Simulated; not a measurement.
# TaRu: the cost of one run

Computed with an electronic-structure code (DFT PBE, scalar-relativistic, plane waves, PAW, unless a step's input says otherwise).

2 further runs of the same task are left out: 2 set aside as unsound or not needed.

## 1. The starting structure

The structure is cubic, space group Pm-3m (No. 221). The conventional cell has a = 3.174 Å, b = 3.174 Å, c = 3.174 Å, α = 90.00°, β = 90.00°, γ = 90.00°. Ta (site symmetry m-3m) is surrounded by 8 Ru at 2.75 Å. Ru (site symmetry m-3m) is surrounded by 8 Ta at 2.75 Å.

Structure file:

```cif
data_structure
_symmetry_space_group_name_H-M 'P 1'
_symmetry_Int_Tables_number 1
_cell_length_a 3.1737
_cell_length_b 3.1737
_cell_length_c 3.1737
_cell_angle_alpha 90.000
_cell_angle_beta 90.000
_cell_angle_gamma 90.000
_cell_volume 31.97
loop_
_atom_site_label
_atom_site_type_symbol
_atom_site_fract_x
_atom_site_fract_y
_atom_site_fract_z
_atom_site_occupancy
Ta1 Ta 0.50000 0.50000 0.50000 1
Ru1 Ru 0.00000 0.00000 0.00000 1
```

This cell was relaxed beforehand with the same method: volume 15.98 Å³/atom, gap on the mesh none (metal).

## 2. The bulk in the plane's own cell

To let mesh errors cancel, the bulk is computed in a cell built on the (310) plane.

input.yaml reads:

```yaml
crystal:
  lattice:
    - [3.1736664295, 0.0, 0.0]
    - [0.0, 10.0360144509, 0.0]
    - [0.0, 0.0, 10.0360144509]
  atoms:
    - { symbol: Ta, position: [0.5, 0.5, 0.0] }
    - { symbol: Ta, position: [0.5, 0.8, 0.1] }
    - { symbol: Ta, position: [0.5, 0.1, 0.2] }
    - { symbol: Ta, position: [0.5, 0.4, 0.3] }
    - { symbol: Ta, position: [0.5, 0.7, 0.4] }
    - { symbol: Ta, position: [0.5, 1.0, 0.5] }
    - { symbol: Ta, position: [0.5, 0.3, 0.6] }
    - { symbol: Ta, position: [0.5, 0.6, 0.7] }
    - { symbol: Ta, position: [0.5, 0.9, 0.8] }
    - { symbol: Ta, position: [0.5, 0.2, 0.9] }
    - { symbol: Ru, position: [0.0, 0.0, 0.0] }
    - { symbol: Ru, position: [0.0, 0.3, 0.1] }
    - { symbol: Ru, position: [0.0, 0.6, 0.2] }
    - { symbol: Ru, position: [0.0, 0.9, 0.3] }
    - { symbol: Ru, position: [0.0, 0.2, 0.4] }
    - { symbol: Ru, position: [0.0, 0.5, 0.5] }
    - { symbol: Ru, position: [0.0, 0.8, 0.6] }
    - { symbol: Ru, position: [0.0, 0.1, 0.7] }
    - { symbol: Ru, position: [0.0, 0.4, 0.8] }
    - { symbol: Ru, position: [0.0, 0.7, 0.9] }
basis:
  ecutwfc: 420
kpoints:
  mp_grid: { grid: [10, 4, 4] }
hamiltonian:
  xc: pbe
scf:
  occupations: { method: gaussian, width: 0.1 }
output:
  forces: true
  stress: true
  eigenvalues: true
```

Run with:

```bash
$ dft run input.yaml --threads 4 --pin off --max-ram 11264MiB --backend cpu --events-out ev --progress --plain --runs-dir out
```

What time and memory should one allow on 4 threads of Intel Xeon 6975P-C (Granite Rapids), shared host?

About 13 s, with a peak of 2.2 GiB.
